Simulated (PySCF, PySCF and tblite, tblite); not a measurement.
# 3-hydroxy-1-fluorobenzene (C6H5FO): conformers and averaged spectra, part 2 of 2

PySCF and tblite. Atoms count from 0. Earlier steps stand in the parts before.

### 8 Single-point energy, conformer 2: CAM-B3LYP/def2-TZVP in chloroform

The job: settings as JSON, then the geometry in Å.

```
{"job": {"xc": "CAM-B3LYP", "basis": "def2-TZVP", "solvent": "chloroform", "kind": "sp"}, "charge": 0, "multiplicity": 1}
O      2.419414    -0.557782     0.271802
C      1.114760    -0.249229     0.138694
C      0.674476     0.883966    -0.555569
C     -0.690214     1.145966    -0.655728
C     -1.630964     0.297859    -0.077392
C     -1.165580    -0.822424     0.604799
F     -2.047019    -1.650277     1.162908
C      0.184930    -1.113014     0.726053
H      2.950905     0.112120    -0.171513
H      1.402287     1.557935    -1.016671
H     -1.026243     2.032573    -1.198663
H     -2.703273     0.485091    -0.144042
H      0.518059    -1.998050     1.268834
```

The program printed:

```text
coarse grid: 11792 points
cycle   1  E = -406.6091073357  dE =  1.679e+00  |g| = 7.411e-01  |ddm| = 5.545e+00
cycle   2  E = -406.5889829750  dE =  2.012e-02  |g| = 8.723e-01  |ddm| = 2.638e+00
cycle   3  E = -406.7057022982  dE = -1.167e-01  |g| = 8.304e-02  |ddm| = 1.720e+00
cycle   4  E = -406.7068283060  dE = -1.126e-03  |g| = 3.580e-02  |ddm| = 1.138e-01
cycle   5  E = -406.7071060228  dE = -2.777e-04  |g| = 7.529e-03  |ddm| = 3.569e-02
cycle   6  E = -406.7071171845  dE = -1.116e-05  |g| = 2.280e-03  |ddm| = 1.473e-02
cycle   7  E = -406.7071184360  dE = -1.251e-06  |g| = 5.576e-04  |ddm| = 3.481e-03
final grid: 116920 points
cycle   8  E = -406.7023068878  dE = -4.572e-05  |g| = 4.007e-03  |ddm| = 5.536e-02
cycle   9  E = -406.7023070572  dE = -1.693e-07  |g| = 4.151e-03  |ddm| = 9.018e-03
cycle  10  E = -406.7023100268  dE = -2.970e-06  |g| = 6.435e-04  |ddm| = 5.447e-03
cycle  11  E = -406.7023100794  dE = -5.258e-08  |g| = 1.865e-04  |ddm| = 1.343e-03
cycle  12  E = -406.7023100864  dE = -6.946e-09  |g| = 3.667e-05  |ddm| = 4.834e-04
cycle  13  E = -406.7023100866  dE = -2.592e-10  |g| = 1.670e-05  |ddm| = 6.159e-05
converged SCF energy = -406.7023100866
```

It took 18 s on 1 thread of Arm Neoverse V2, shared host; peak memory 1.2 GiB.

In short: HOMO -7.89 eV, LUMO 0.74 eV; dipole 3.41 D.

### 9 Couplings, conformer 1: B3LYP/pcJ-1+pcSseg-1

The job: settings as JSON, then the geometry in Å.

```
{"job": {"xc": "B3LYP", "basis": {"default": "pcSseg-1", "H": "pcJ-1", "F": "pcJ-1"}, "nuclei": ["H", "F", "P", "Si", "B"], "kind": "j"}, "charge": 0, "multiplicity": 1}
O      2.487527    -0.223277     0.081806
C      1.144961    -0.116864     0.054399
C      0.394433    -1.137722     0.650427
C     -0.993888    -1.064319     0.640278
C     -1.661257     0.008024     0.046987
C     -0.893580     1.006269    -0.536533
F     -1.498821     2.043202    -1.112447
C      0.495804     0.966612    -0.545035
H      2.880170     0.543825    -0.348118
H      0.920427    -1.973980     1.113114
H     -1.575072    -1.863299     1.106797
H     -2.749215     0.081449     0.029752
H      1.050520     1.780106    -1.019215
```

The program printed:

```text
coarse grid: 11792 points
cycle   1  E = -406.5061148508  dE =  1.421e+00  |g| = 7.673e-01  |ddm| = 3.500e+00
cycle   2  E = -406.3986270633  dE =  1.075e-01  |g| = 1.102e+00  |ddm| = 1.709e+00
cycle   3  E = -406.6077454588  dE = -2.091e-01  |g| = 1.555e-01  |ddm| = 1.139e+00
cycle   4  E = -406.6132119794  dE = -5.467e-03  |g| = 4.750e-02  |ddm| = 1.772e-01
cycle   5  E = -406.6137011897  dE = -4.892e-04  |g| = 1.762e-02  |ddm| = 5.178e-02
cycle   6  E = -406.6137751612  dE = -7.397e-05  |g| = 4.904e-03  |ddm| = 1.884e-02
cycle   7  E = -406.6137808758  dE = -5.715e-06  |g| = 1.876e-03  |ddm| = 6.003e-03
final grid: 116920 points
cycle   8  E = -406.6883241366  dE = -6.233e-05  |g| = 6.872e-03  |ddm| = 2.467e-02
cycle   9  E = -406.6883094983  dE =  1.464e-05  |g| = 1.102e-02  |ddm| = 1.446e-02
cycle  10  E = -406.6883338295  dE = -2.433e-05  |g| = 9.124e-04  |ddm| = 9.870e-03
cycle  11  E = -406.6883339921  dE = -1.626e-07  |g| = 2.996e-04  |ddm| = 9.832e-04
cycle  12  E = -406.6883340077  dE = -1.568e-08  |g| = 1.698e-04  |ddm| = 3.805e-04
cycle  13  E = -406.6883340148  dE = -7.063e-09  |g| = 2.282e-05  |ddm| = 1.658e-04
cycle  14  E = -406.6883340149  dE = -8.959e-11  |g| = 1.114e-05  |ddm| = 2.770e-05
converged SCF energy = -406.6883340149

Indirect spin-spin couplings (Hz)
  i      j    bonds     total        FC       PSO       DSO        SD
  6 F    8 H    5      0.734     0.579     0.766    -0.620     0.009
  6 F    9 H    5     -0.969    -0.165     0.724    -1.418    -0.110
  6 F   10 H    4      5.935     6.146     1.307    -1.395    -0.123
  6 F   11 H    3      8.966    12.563    -2.668    -0.102    -0.827
  6 F   12 H    3      9.943    13.665    -2.880     0.040    -0.883
  8 H    9 H    4     -0.423     0.021     2.338    -2.782         -
  8 H   10 H    5      0.260     0.555     1.458    -1.752         -
  9 H   10 H    3      9.272     9.493     0.139    -0.360         -
  9 H   11 H    4      0.451     0.764     1.449    -1.762         -
  9 H   12 H    4      2.167     2.500     1.582    -1.915         -
 10 H   11 H    3      9.155     9.371     0.172    -0.388         -
 11 H   12 H    4      1.892     2.216     1.602    -1.927         -
```

Wall time 19 s (1 thread of Arm Neoverse V2, shared host); peak memory 0.87 GiB.

In short: HOMO -6.51 eV, LUMO -0.54 eV; dipole 0.89 D.

### 10 Couplings, conformer 2: B3LYP/pcJ-1+pcSseg-1

The job: settings as JSON, then the geometry in Å.

```
{"job": {"xc": "B3LYP", "basis": {"default": "pcSseg-1", "H": "pcJ-1", "F": "pcJ-1"}, "nuclei": ["H", "F", "P", "Si", "B"], "kind": "j"}, "charge": 0, "multiplicity": 1}
O      2.419414    -0.557782     0.271802
C      1.114760    -0.249229     0.138694
C      0.674476     0.883966    -0.555569
C     -0.690214     1.145966    -0.655728
C     -1.630964     0.297859    -0.077392
C     -1.165580    -0.822424     0.604799
F     -2.047019    -1.650277     1.162908
C      0.184930    -1.113014     0.726053
H      2.950905     0.112120    -0.171513
H      1.402287     1.557935    -1.016671
H     -1.026243     2.032573    -1.198663
H     -2.703273     0.485091    -0.144042
H      0.518059    -1.998050     1.268834
```

The program printed:

```text
coarse grid: 11792 points
cycle   1  E = -406.5065480001  dE =  1.418e+00  |g| = 7.655e-01  |ddm| = 3.500e+00
cycle   2  E = -406.4130523381  dE =  9.350e-02  |g| = 1.078e+00  |ddm| = 1.543e+00
cycle   3  E = -406.6088915449  dE = -1.958e-01  |g| = 1.359e-01  |ddm| = 9.635e-01
cycle   4  E = -406.6127229653  dE = -3.831e-03  |g| = 4.341e-02  |ddm| = 1.463e-01
cycle   5  E = -406.6131205847  dE = -3.976e-04  |g| = 1.468e-02  |ddm| = 4.325e-02
cycle   6  E = -406.6131694120  dE = -4.883e-05  |g| = 4.666e-03  |ddm| = 1.583e-02
cycle   7  E = -406.6131745644  dE = -5.152e-06  |g| = 1.837e-03  |ddm| = 5.825e-03
final grid: 116920 points
cycle   8  E = -406.6884111477  dE = -6.386e-05  |g| = 7.268e-03  |ddm| = 2.676e-02
cycle   9  E = -406.6883939237  dE =  1.722e-05  |g| = 1.176e-02  |ddm| = 1.579e-02
cycle  10  E = -406.6884220767  dE = -2.815e-05  |g| = 9.988e-04  |ddm| = 1.068e-02
cycle  11  E = -406.6884222884  dE = -2.116e-07  |g| = 3.315e-04  |ddm| = 1.153e-03
cycle  12  E = -406.6884223088  dE = -2.043e-08  |g| = 1.822e-04  |ddm| = 4.159e-04
cycle  13  E = -406.6884223166  dE = -7.782e-09  |g| = 2.143e-05  |ddm| = 1.671e-04
cycle  14  E = -406.6884223167  dE = -8.129e-11  |g| = 1.075e-05  |ddm| = 2.624e-05
converged SCF energy = -406.6884223167

Indirect spin-spin couplings (Hz)
  i      j    bonds     total        FC       PSO       DSO        SD
  6 F    8 H    5      1.974     1.799     1.445    -1.410     0.140
  6 F    9 H    5     -0.880    -0.148     0.755    -1.413    -0.076
  6 F   10 H    4      5.740     5.929     1.320    -1.394    -0.114
  6 F   11 H    3      8.575    12.127    -2.628    -0.091    -0.832
  6 F   12 H    3     10.917    14.676    -2.868    -0.033    -0.857
  8 H    9 H    4      0.211    -0.142    -2.072     2.424         -
  8 H   12 H    4     -0.320     0.120     2.281    -2.720         -
  9 H   10 H    3      8.917     9.133     0.070    -0.286         -
  9 H   11 H    4      0.328     0.642     1.436    -1.751         -
  9 H   12 H    4      2.141     2.475     1.581    -1.914         -
 10 H   11 H    3      9.314     9.539     0.170    -0.395         -
 11 H   12 H    4      2.148     2.470     1.613    -1.934         -
```

Wall time 19 s (1 thread of Arm Neoverse V2, shared host); peak memory 0.87 GiB.

This run: HOMO -6.54 eV, LUMO -0.55 eV; dipole 2.79 D.

### 11 Boltzmann average: properties at PBE0/pcSseg-1 in chloroform

The job: settings as JSON, then the geometry in Å.

```
{"job": {"study": "conf", "smiles": "Oc1cccc(F)c1", "search": {"seed": 1195, "n_embed": 90, "ff_keep": 14, "window": 3.0, "nmax": 8, "temps": [200, 250, 298.15, 350, 400], "t_ref": 298.15, "order": 0.002, "geom": true}, "level": {"nmr": {"xc": "PBE0", "basis": "pcSseg-1", "solvent": "chloroform"}, "sp": {"xc": "CAM-B3LYP", "basis": "def2-TZVP", "solvent": "chloroform"}, "j": {"xc": "B3LYP", "basis": {"default": "pcSseg-1", "H": "pcJ-1", "F": "pcJ-1"}, "nuclei": ["H", "F", "P", "Si", "B"], "top": 4}}, "kind": "conf"}, "charge": 0, "multiplicity": 1}
O      2.419414    -0.557782     0.271802
C      1.114760    -0.249229     0.138694
C      0.674476     0.883966    -0.555569
C     -0.690214     1.145966    -0.655728
C     -1.630964     0.297859    -0.077392
C     -1.165580    -0.822424     0.604799
F     -2.047019    -1.650277     1.162908
C      0.184930    -1.113014     0.726053
H      2.950905     0.112120    -0.171513
H      1.402287     1.557935    -1.016671
H     -1.026243     2.032573    -1.198663
H     -2.703273     0.485091    -0.144042
H      0.518059    -1.998050     1.268834
```

The program printed:

```text
conformer  sym    E(xTB)   E(DFT)   G(298.15 K)  weight  dipole/D
    1     Cs      0.000    0.118    0.125   0.4475    1.060
    2     Cs      0.182    0.000    0.000   0.5525    3.406

mean shielding (ppm) by class
class atoms           200 K      250 K   298.15 K      350 K      400 K
  0 O  0            209.543    209.544    209.544    209.544    209.544
  1 C  1             20.407      20.41     20.412     20.414     20.415
  2 C  2             70.376     70.353     70.339     70.327     70.319
  3 C  3             47.565     47.558     47.553      47.55     47.548
  4 C  4             73.192     73.201     73.207     73.211     73.214
  5 C  5             12.964     12.973     12.979     12.984     12.987
  6 F  6             291.55    291.565    291.574    291.581    291.586
  7 C  7             78.747     78.763     78.774     78.782     78.788
  8 H  8             26.447     26.447     26.448     26.448     26.449
  9 H  9               24.5     24.496     24.494     24.492      24.49
 10 H  10            23.794     23.793     23.792     23.792     23.792
 11 H  11            24.449     24.449     24.449     24.449     24.449
 12 H  12            24.561     24.565     24.567     24.568      24.57
```

The search (ETKDG and KDG, MMFF94s, GFN2-xTB) embedded 90 structures, kept 2 distinct ones after the force field and 2 after xTB; 2 were carried on (window 3.0 kcal/mol at the search's own energies). Energies: CAM-B3LYP/def2-TZVP in chloroform with D3(BJ).

The conformers at 298 K:

| no. | group | mirror pair | ΔE xTB | ΔE DFT | ΔG | weight (%) | μ (D) | H8–O0–C1–C2 (°) | A, B, C (GHz) |
| --- | --- | --- | --- | --- | --- | --- | --- | --- | --- |
| 1 | Cs | no | 0.00 | 0.12 | 0.12 | 44.8 | 1.06 | -179 | 3.76, 1.80, 1.22 |
| 2 | Cs | no | 0.18 | 0.00 | 0.00 | 55.2 | 3.41 | 0 | 3.77, 1.80, 1.22 |

Energies in kcal/mol. ΔG holds xTB vibrations and rotation, symmetry numbers and mirror pairs.

Weights (%) by temperature:

| no. | 200 K | 250 K | 298 K | 350 K | 400 K |
| --- | --- | --- | --- | --- | --- |
| 2 | 57.8 | 56.2 | 55.2 | 54.5 | 53.9 |
| 1 | 42.2 | 43.8 | 44.8 | 45.5 | 46.1 |

How the weights hang on the way they are made:

| scheme | 2 | 1 | mean μ (D) |
| --- | --- | --- | --- |
| DFT free energy | 55 | 45 | 2.36 |
| DFT energy, symmetry counted | 55 | 45 | 2.35 |
| DFT energy alone | 55 | 45 | 2.35 |
| xTB energy, symmetry counted | 42 | 58 | 2.06 |
| xTB free energy | 43 | 57 | 2.06 |
| lowest conformer only | 100 | 0 | 3.41 |
| equal weights | 50 | 50 | 2.23 |

Shifts against references run at the same level (¹⁷O H2O 341.0, ¹H TMS 31.25, ¹³C TMS 185.2, ¹⁹F CFCl3 179.6 ppm of shielding), by class of atoms, at 298 K:

| atoms | environment | no. 2 | no. 1 | average | measured |
| --- | --- | --- | --- | --- | --- |
| C5 | aromatic carbon bearing fluorine | 172.4 | 171.9 | 172.2 | – |
| C1 | aromatic carbon bearing oxygen | 164.8 | 164.6 | 164.8 | – |
| C3 | aromatic CH | 137.4 | 137.9 | 137.6 | – |
| C2 | aromatic CH | 114.2 | 115.6 | 114.8 | – |
| C4 | aromatic CH | 112.2 | 111.6 | 112.0 | – |
| C7 | aromatic CH | 106.9 | 105.8 | 106.4 | – |
| H10 | hydrogen on an aromatic CH | 7.43 | 7.49 | 7.45 | – |
| H11 | hydrogen on an aromatic CH | 6.80 | 6.79 | 6.80 | – |
| H9 | hydrogen on an aromatic CH | 6.65 | 6.88 | 6.75 | – |
| H12 | hydrogen on an aromatic CH | 6.77 | 6.57 | 6.68 | – |
| H8 | hydrogen on a phenol-type oxygen | 4.82 | 4.77 | 4.80 | – |
| O0 | phenol-type oxygen | 131.4 | 131.4 | 131.4 | – |
| F6 | aryl fluorine | -111.5 | -112.5 | -112.0 | -112.2 |

Measured: G. Saielli, R. Bini, A. Bagno, Computational 19F NMR. 2. Organic compounds, RSC Adv. 2014, ESI (exp. from Berger-Braun-Kalinowski 1994 and Everett 1995).

Couplings (Hz, B3LYP/pcJ-1+pcSseg-1; one pair named for each class, the eight largest averages at most for each number of bonds), from conformers that hold 100 % of the weight:

| pair | bonds | no. 2 | no. 1 | average |
| --- | --- | --- | --- | --- |
| F6–H12 | 3 | 10.9 | 9.9 | 10.5 |
| H10–H11 | 3 | 9.3 | 9.2 | 9.2 |
| H9–H10 | 3 | 8.9 | 9.3 | 9.1 |
| F6–H11 | 3 | 8.6 | 9.0 | 8.8 |
| F6–H10 | 4 | 5.7 | 5.9 | 5.8 |
| H9–H12 | 4 | 2.1 | 2.2 | 2.1 |
| H11–H12 | 4 | 2.1 | 1.9 | 2.0 |

Effective distances for nuclear Overhauser effects, ⟨r⁻⁶⟩^(−1/6) as a mean over all pairs of two classes, so longer than the nearest pair where a class holds remote atoms (Å): H8···H9 2.49; H9···H10 2.49; H10···H11 2.51; H8···H12 2.60.

### 12 Results

What follows sums up all 2 parts.

| quantity | value |
| --- | --- |
| conformers | 2; the first in weight is no. 2 (Cs), 55 % at 298 K |
| root-mean-square dipole | 2.63 D |
| averaged ¹³C shifts (PBE0/pcSseg-1 in chloroform) | 172.2, 164.8, 137.6, 114.8, 112.0, 106.4 ppm |
| averaged ¹H shifts (PBE0/pcSseg-1 in chloroform) | 7.45, 6.80, 6.75, 6.68, 4.80 ppm |
| averaged ¹⁹F shifts (PBE0/pcSseg-1 in chloroform) | -112.0 ppm |

In words: Conformer 2 leads with 55 % at 298 K, and its share goes from 58 % at 200 K to 54 % at 400 K. xTB puts no. 1 lowest, DFT no. 2. Among conformers over 5 %, H9 differs by 0.24 ppm, while the average moves by 0.01 ppm from 200 to 400 K. Against 1 measured ¹⁹F shift the average misses by 0.2 ppm, the leading conformer alone by 0.7 ppm. Vibration is missing from the shifts, so part of that gap is not the functional's. Protons on O, N, S or Se exchange and bind to solvent, so their values hold for the lone molecule only.
